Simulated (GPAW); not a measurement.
## ZrTiTe4: band structure with LDA

Crystal: ZrTiTe4.

```
Te Zr Ti
1.0
     6.79255    0.00000    0.00000
     0.00000    3.92488    0.00000
    -0.01403    0.00000    6.86859
Te Zr Ti
4 1 1
Direct
  0.67626 0.00000 0.74438
  0.32374 0.00000 0.25562
  0.15557 0.50000 0.75296
  0.84443 0.50000 0.24704
  0.50000 0.50000 0.00000
  0.00000 0.00000 0.00000
```

The cell comes from a database or a generator and needn't be the stable form of this composition.

```json
{
  "Program": "GPAW 26.7.0",
  "Task": "band structure",
  "Functional": "LDA",
  "Potentials or basis": "the program's PAW data sets (release 1.2.1) made for this functional",
  "Cutoff": "600 eV",
  "Basis": "pw",
  "k mesh": "3 × 5 × 3",
  "Occupations": "fermi-dirac, width 0.05 eV",
  "Spin": "no spin polarisation",
  "Maxiter": "150",
  "Band path": "GYHCEM1AXH1,MDZ,YD",
  "Band points": "80"
}
```

The pressure is -4.8 GPa and the largest force is 0.244 eV/Å. The band gap along the path is none (metal or under the smearing width).

Forces in eV/Å, atoms in the order of the input:
```
Te   0.039  0.000  0.240
Te  -0.039  0.000 -0.240
Te   0.010  0.000  0.232
Te  -0.010  0.000 -0.232
Zr   0.000  0.000  0.000
Ti   0.000  0.000  0.000
```

Stress tensor (GPa, compression positive):
```
-5.46  0.00 -0.16
 0.00 -4.94  0.00
-0.16  0.00 -3.94
```

Levels at the corners of the path, in eV from the Fermi level:
```
point  band 22  band 23  band 24  band 25  band 26  band 27
    Γ     0.02     0.10     0.40     0.42     0.50     0.62
    Y    -0.82    -0.20     0.39     0.43     0.46     0.47
    H    -1.09    -0.75    -0.72     0.20     0.35     1.13
    C    -1.09    -0.75    -0.72     0.20     0.35     1.13
    E    -1.14    -0.77    -0.69    -0.24    -0.17     0.92
   M1    -1.14    -0.77    -0.69    -0.24    -0.17     0.92
    A    -1.87    -1.10    -1.01    -0.05     0.12     0.92
    X    -0.77    -0.61    -0.60     0.13     0.34     0.95
   H1    -1.09    -0.75    -0.72     0.20     0.35     1.13
    M    -1.14    -0.77    -0.69    -0.24    -0.17     0.92
    D    -1.79    -1.74    -1.55     0.62     0.77     0.95
    Z    -1.93    -1.73    -1.38     0.64     0.94     1.19
    Y    -0.82    -0.20     0.39     0.43     0.46     0.47
    D    -1.79    -1.74    -1.55     0.62     0.77     0.95
```

Wall time 7.2 min on 1 thread of Arm Neoverse V2, on a shared host, peak memory 1.1 GiB.

Caveat: spin-orbit coupling is left out, which moves the levels of the heavy elements.
